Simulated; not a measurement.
# C2H5FSn: a spread of methods and bases

Aim: run C2H5FSn under a spread of inputs, and see what each costs and gives.

Method: the settings change from run to run; program: unnamed code, Gaussian basis.

## (1) The relaxed structure

The geometry comes from an earlier relaxation with PBE0-D4 in a triple-zeta def2 set; it is a stationary point, not always the lowest conformer. Sn takes a core potential in def2 sets; no spin-orbit term is included.

SMILES `C=[CH][SnH2][F]`, 9 atoms, charge 0, spin multiplicity 1.

Atoms are counted from 1 here; the program's logs count them from 0.

Bond lengths: C1–C2 1.328 Å, C1–H5 1.087 Å, C1–H6 1.087 Å, C2–Sn3 2.112 Å, C2–H7 1.087 Å, Sn3–F4 1.930 Å, Sn3–H8 1.705 Å, Sn3–H9 1.703 Å. Angles: C2–C1–H5 121.8°, C2–C1–H6 122.5°, H5–C1–H6 115.7°, C1–C2–Sn3 121.5°, C1–C2–H7 119.5°, Sn3–C2–H7 119.0°, C2–Sn3–F4 106.0°, C2–Sn3–H8 111.0°, C2–Sn3–H9 115.3°, F4–Sn3–H8 105.4°, F4–Sn3–H9 103.3°, H8–Sn3–H9 114.6°.

Geometry (Å):

| atom | x (Å) | y (Å) | z (Å) |
| --- | --- | --- | --- |
| C1 | -1.26678 | 1.07761 | -0.01577 |
| C2 | -0.76239 | -0.09250 | -0.38923 |
| Sn3 | 1.13393 | -0.73894 | 0.27752 |
| F4 | 2.24353 | -0.85036 | -1.29810 |
| H5 | -2.24396 | 1.41479 | -0.35313 |
| H6 | -0.73282 | 1.76051 | 0.63992 |
| H7 | -1.33666 | -0.73640 | -1.05006 |
| H8 | 1.86938 | 0.44026 | 1.26530 |
| H9 | 1.18427 | -2.32117 | 0.90634 |

## (2) B97M-V/def2-mTZVP

This run has the search for lower states set to light.

Contents of in.yaml:

```yaml
crystal:
  periodic: [false, false, false]
  atoms:
    - {symbol: C, position_ang: [-1.266777, 1.077614, -0.015768]}
    - {symbol: C, position_ang: [-0.762391, -0.092499, -0.389230]}
    - {symbol: Sn, position_ang: [1.133930, -0.738938, 0.277519]}
    - {symbol: F, position_ang: [2.243534, -0.850364, -1.298100]}
    - {symbol: H, position_ang: [-2.243960, 1.414786, -0.353131]}
    - {symbol: H, position_ang: [-0.732816, 1.760508, 0.639925]}
    - {symbol: H, position_ang: [-1.336664, -0.736403, -1.050063]}
    - {symbol: H, position_ang: [1.869377, 0.440263, 1.265304]}
    - {symbol: H, position_ang: [1.184267, -2.321166, 0.906344]}
basis:
  gaussian: {orbitals: def2-mTZVP}
hamiltonian: {xc: {name: B97M-V}}
scf: {lower_state_search: light}
output: {forces: true}
```

Launch:

```
$ dft run in.yaml --threads 4 --pin off --events-out ev --progress --plain --max-ram 10444MiB
```

The log of the run, cut to the lines that bear on the results:

```text
Functional definition: B97M-V
  name "B97M-V"
  cite "Mardirossian & Head-Gordon, J. Chem. Phys. 142, 074111 (2015) doi:10.1063/1.4907719"
  cite "Becke, J. Chem. Phys. 107, 8554 (1997) doi:10.1063/1.475007"
  cite "Vydrov & Van Voorhis, J. Chem. Phys. 133, 244103 (2010) doi:10.1063/1.3521275"
  # Of w^i u^j: cxij and so on, Table III.
[...]
  gx(w, u) = cx00 + cx01*u + cx02*u^2 + (cx10 + cx11*u)*w
  gss(w, u) = css00 + css02*u^2 + css10*w + (css32*w^3 + css42*w^4)*u^2
  gos(w, u) = cos00 + cos01*u + cos03*u^3 + cos10*w + cos32*w^3*u^2
[...]
      + integral(e_c_pw_mod_opposite_spin*gos(b97_w_opposite, b97_u_opposite)) + vv10(b, c)
1108 factors; their error is unknown
[...]
mean field -10704.17848497 eV, -393.3713037698 hartree, gradient 2.1e-5 eV, S^2 0.000000; 0 other end points of the search recorded, 0 dependent functions left out
[...]
reference -10704.17855778 eV, -393.3713064455 hartree; 24, 24 occupied and 84, 84 virtual orbitals, 1108 factors
Total energy: -10704.17855778 eV, -393.3713064455 hartree
Atom 0 at    -1.266777     1.077614    -0.015768 Å, force    -0.056011    -0.008733    -0.038616 eV/Å
Atom 1 at    -0.762391    -0.092499    -0.389230 Å, force    -0.170622     0.039830    -0.045210 eV/Å
Atom 2 at     1.133930    -0.738938     0.277519 Å, force    -0.112867     0.002926     0.077682 eV/Å
Atom 3 at     2.243534    -0.850364    -1.298100 Å, force     0.211670    -0.022256    -0.289715 eV/Å
Atom 4 at    -2.243960     1.414786    -0.353131 Å, force     0.115540     0.012304     0.063125 eV/Å
Atom 5 at    -0.732816     1.760508     0.639925 Å, force    -0.089331    -0.051819    -0.073981 eV/Å
Atom 6 at    -1.336664    -0.736403    -1.050063 Å, force     0.005048     0.083456     0.049458 eV/Å
Atom 7 at     1.869377     0.440263     1.265304 Å, force     0.087394     0.162838     0.152140 eV/Å
Atom 8 at     1.184267    -2.321166     0.906344 Å, force     0.009178    -0.218546     0.105118 eV/Å
Dipole moment:    -0.496166     0.112973     0.389256 e Å
```

Wall time 1.3 s (4 threads of AMD EPYC 9R45, shared host).

Largest force 0.359 eV/Å, dipole 3.08 D.

## (3) HSE06/STO-3G

This run has charge +1, multiplicity 2, D4 dispersion.

Changes to in.yaml since step 2:

```diff
@@ -13,5 +13,6 @@
 basis:
-  gaussian: {orbitals: def2-mTZVP}
-hamiltonian: {xc: {name: B97M-V}}
-scf: {lower_state_search: light}
+  gaussian: {orbitals: STO-3G}
+total_charge: 1
+magnetization: {spin_polarized: true, initial_magnetization: 1}
+hamiltonian: {xc: {name: HSE06}, dispersion: d4}
 output: {forces: true}
```

The command is unchanged.

The log of the run:

```text
Functional definition: HSE06
  name "HSE06"
  cite "Heyd, Scuseria & Ernzerhof, J. Chem. Phys. 118, 8207 (2003) doi:10.1063/1.1564060"
  cite "Krukau, Vydrov, Izmaylov & Scuseria, J. Chem. Phys. 125, 224106 (2006) doi:10.1063/1.2404663"
  cite "Heyd & Scuseria, J. Chem. Phys. 120, 7274 (2004) doi:10.1063/1.1668634"
  cite "Ernzerhof & Perdew, J. Chem. Phys. 109, 3313 (1998) doi:10.1063/1.476928"
  cite "Perdew, Burke & Ernzerhof, Phys. Rev. Lett. 77, 3865 (1996) doi:10.1103/PhysRevLett.77.3865"
  parent pbe
  parameter a = 0.25
  parameter omega = 0.11/bohr
  # The whole range is PBE's own exchange, as in plane waves. The composition of these papers is wPBEh.
  exchange = pbe_x - a*pbe_x_sr(omega) + a*exact_x_sr(omega)
  correlation = pbe_c
640 factors; integrals over basis functions are off by at most 3.5e-5 eV
75 factors; integrals over basis functions are off by at most 1.9e-7 eV
mean field evaluation 1: about -167105.1238 eV, gradient 2.1e1 eV
mean field evaluation 2: about -167040.8861 eV, gradient 1.2e2 eV
mean field evaluation 4: about -167110.8930 eV, gradient 1.1e1 eV
mean field evaluation 8: about -167111.9398 eV, gradient 2.2e0 eV
mean field evaluation 16: about -167111.9018 eV, gradient 1.0e-1 eV
mean field evaluation 32: about -167111.9456 eV, gradient 3.1e-1 eV
mean field evaluation 64: about -167111.9401 eV, gradient 2.8e-1 eV
mean field -167111.94672152 eV, -6141.2507694699 hartree, gradient 5.8e-6 eV, S^2 0.756414; 5 other end points of the search recorded, 0 dependent functions left out
the calculation of the forces begins
reference -167111.94674409 eV, -6141.2507702995 hartree; 38, 37 occupied and 9, 10 virtual orbitals, 640 factors
Total energy: -167112.05922396 eV, -6141.2549038586 hartree
Atom 0 at    -1.266777     1.077614    -0.015768 Å, force     0.701848    -0.205093     0.408402 eV/Å
Atom 1 at    -0.762391    -0.092499    -0.389230 Å, force     0.309303     0.118435    -0.187254 eV/Å
Atom 2 at     1.133930    -0.738938     0.277519 Å, force    -0.013055    -0.019549     2.019223 eV/Å
Atom 3 at     2.243534    -0.850364    -1.298100 Å, force     0.487353    -0.029177    -0.841925 eV/Å
Atom 4 at    -2.243960     1.414786    -0.353131 Å, force    -0.602037     0.295121    -0.523157 eV/Å
Atom 5 at    -0.732816     1.760508     0.639925 Å, force     0.037343     0.458679     0.561561 eV/Å
Atom 6 at    -1.336664    -0.736403    -1.050063 Å, force    -0.233658    -0.813314    -0.136247 eV/Å
Atom 7 at     1.869377     0.440263     1.265304 Å, force    -0.453987    -0.512704    -0.732766 eV/Å
Atom 8 at     1.184267    -2.321166     0.906344 Å, force    -0.233109     0.707602    -0.567837 eV/Å
Dipole moment:    -0.175009     0.087499    -0.081252 e Å
```

Wall time 2.1 s (4 threads of AMD EPYC 9R45, shared host).

Largest force 2.019 eV/Å, ⟨S²⟩ 0.756.

## (4) PBE0/def2-SVP

This run has atoms shaken by 0.15 Å, D3(BJ) with three-body dispersion.

Contents of in.yaml:

```yaml
crystal:
  periodic: [false, false, false]
  atoms:
    - {symbol: C, position_ang: [-1.390466, 1.066130, 0.190984]}
    - {symbol: C, position_ang: [-0.844165, -0.004643, -0.247493]}
    - {symbol: Sn, position_ang: [0.972676, -0.772229, 0.051570]}
    - {symbol: F, position_ang: [2.522667, -1.045218, -1.397600]}
    - {symbol: H, position_ang: [-2.173929, 1.768620, -0.511440]}
    - {symbol: H, position_ang: [-0.910139, 1.676478, 0.818149]}
    - {symbol: H, position_ang: [-1.216134, -0.629399, -1.144145]}
    - {symbol: H, position_ang: [2.148869, 0.086295, 1.218170]}
    - {symbol: H, position_ang: [1.167871, -2.174670, 0.790615]}
basis:
  gaussian: {orbitals: def2-SVP}
hamiltonian: {xc: {name: PBE0}, dispersion: d3bjatm}
output: {forces: true}
```

Launched as before.

The log of the run, cut to the lines that bear on the results:

```text
Functional definition: PBE0
  name "PBE0"
  cite "Adamo & Barone, J. Chem. Phys. 110, 6158 (1999) doi:10.1063/1.478522"
  cite "Perdew, Burke & Ernzerhof, Phys. Rev. Lett. 77, 3865 (1996) doi:10.1103/PhysRevLett.77.3865"
  parent pbe
[...]
1017 factors; integrals over basis functions are off by at most 9.5e-4 eV
[...]
mean field -10691.69635260 eV, -392.9125938658 hartree, gradient 4.7e-5 eV, S^2 0.000000; 0 other end points of the search recorded, 0 dependent functions left out
[...]
reference -10691.69638312 eV, -392.9125949875 hartree; 24, 24 occupied and 69, 69 virtual orbitals, 1017 factors
Total energy: -10691.84290171 eV, -392.9179794465 hartree
Atom 0 at    -1.390466     1.066130     0.190984 Å, force    -4.539599     3.434759    -4.468091 eV/Å
Atom 1 at    -0.844165    -0.004643    -0.247493 Å, force    -0.594463    -3.816824    -3.953660 eV/Å
Atom 2 at     0.972676    -0.772229     0.051570 Å, force     6.070899     0.862572     0.820330 eV/Å
Atom 3 at     2.522667    -1.045218    -1.397600 Å, force    -2.513299     0.490807     1.274006 eV/Å
Atom 4 at    -2.173929     1.768620    -0.511440 Å, force     1.349942    -2.549067     2.248529 eV/Å
Atom 5 at    -0.910139     1.676478     0.818149 Å, force     1.986885     2.493391     3.363819 eV/Å
Atom 6 at    -1.216134    -0.629399    -1.144145 Å, force    -0.343168     1.325895     1.136316 eV/Å
Atom 7 at     2.148869     0.086295     1.218170 Å, force    -1.174281    -0.103907    -0.945418 eV/Å
Atom 8 at     1.167871    -2.174670     0.790615 Å, force    -0.242916    -2.137627     0.524169 eV/Å
Dipole moment:    -0.904847     0.260199     0.178716 e Å
```

Run time: 0.5 s. Hardware: 4 threads of AMD EPYC 9R45, shared host.

Largest force 7.237 eV/Å, dipole 4.60 D.

## (5) wPBEh/def2-mTZVPP

This run has a grid of angular degree 47.

Contents of in.yaml:

```yaml
crystal:
  periodic: [false, false, false]
  atoms:
    - {symbol: C, position_ang: [-1.266777, 1.077614, -0.015768]}
    - {symbol: C, position_ang: [-0.762391, -0.092499, -0.389230]}
    - {symbol: Sn, position_ang: [1.133930, -0.738938, 0.277519]}
    - {symbol: F, position_ang: [2.243534, -0.850364, -1.298100]}
    - {symbol: H, position_ang: [-2.243960, 1.414786, -0.353131]}
    - {symbol: H, position_ang: [-0.732816, 1.760508, 0.639925]}
    - {symbol: H, position_ang: [-1.336664, -0.736403, -1.050063]}
    - {symbol: H, position_ang: [1.869377, 0.440263, 1.265304]}
    - {symbol: H, position_ang: [1.184267, -2.321166, 0.906344]}
basis:
  gaussian: {orbitals: def2-mTZVPP, final_grid: {core_spheres: 20, valence_spheres: 16, degree: 47}}
hamiltonian: {xc: {name: wPBEh}}
output: {forces: true}
```

The command is unchanged.

The log of the run, cut to the lines that bear on the results:

```text
Functional definition: wPBEh
  name "wPBEh"
  cite "Heyd, Scuseria & Ernzerhof, J. Chem. Phys. 118, 8207 (2003) doi:10.1063/1.1564060"
  cite "Krukau, Vydrov, Izmaylov & Scuseria, J. Chem. Phys. 125, 224106 (2006) doi:10.1063/1.2404663"
  cite "Heyd & Scuseria, J. Chem. Phys. 120, 7274 (2004) doi:10.1063/1.1668634"
  cite "Ernzerhof & Perdew, J. Chem. Phys. 109, 3313 (1998) doi:10.1063/1.476928"
  cite "Perdew, Burke & Ernzerhof, Phys. Rev. Lett. 77, 3865 (1996) doi:10.1103/PhysRevLett.77.3865"
  parent pbe
[...]
1230 factors; integrals over basis functions are off by at most 1.1e-3 eV
84 factors; integrals over basis functions are off by at most 3.1e-7 eV
[...]
mean field -10700.45459249 eV, -393.2344532455 hartree, gradient 3.8e-5 eV, S^2 0.000000; 0 other end points of the search recorded, 0 dependent functions left out
[...]
reference -10700.45464277 eV, -393.2344550930 hartree; 24, 24 occupied and 99, 99 virtual orbitals, 1230 factors
Total energy: -10700.45464277 eV, -393.2344550930 hartree
Atom 0 at    -1.266777     1.077614    -0.015768 Å, force    -0.027286     0.030065     0.004719 eV/Å
Atom 1 at    -0.762391    -0.092499    -0.389230 Å, force    -0.107662     0.014671    -0.028674 eV/Å
Atom 2 at     1.133930    -0.738938     0.277519 Å, force    -0.128403    -0.025197     0.375630 eV/Å
Atom 3 at     2.243534    -0.850364    -1.298100 Å, force     0.280886    -0.030438    -0.381028 eV/Å
Atom 4 at    -2.243960     1.414786    -0.353131 Å, force    -0.007829     0.006688    -0.004008 eV/Å
Atom 5 at    -0.732816     1.760508     0.639925 Å, force    -0.003524     0.017148     0.007195 eV/Å
Atom 6 at    -1.336664    -0.736403    -1.050063 Å, force    -0.010418    -0.003820    -0.009826 eV/Å
Atom 7 at     1.869377     0.440263     1.265304 Å, force     0.003308     0.008280     0.017670 eV/Å
Atom 8 at     1.184267    -2.321166     0.906344 Å, force     0.000927    -0.017396     0.018322 eV/Å
Dipole moment:    -0.480931     0.109307     0.417697 e Å
```

It took 1.1 s on 4 threads of AMD EPYC 9R45, shared host.

Largest force 0.474 eV/Å, dipole 3.10 D.

(Continued in part 2 of 2.)
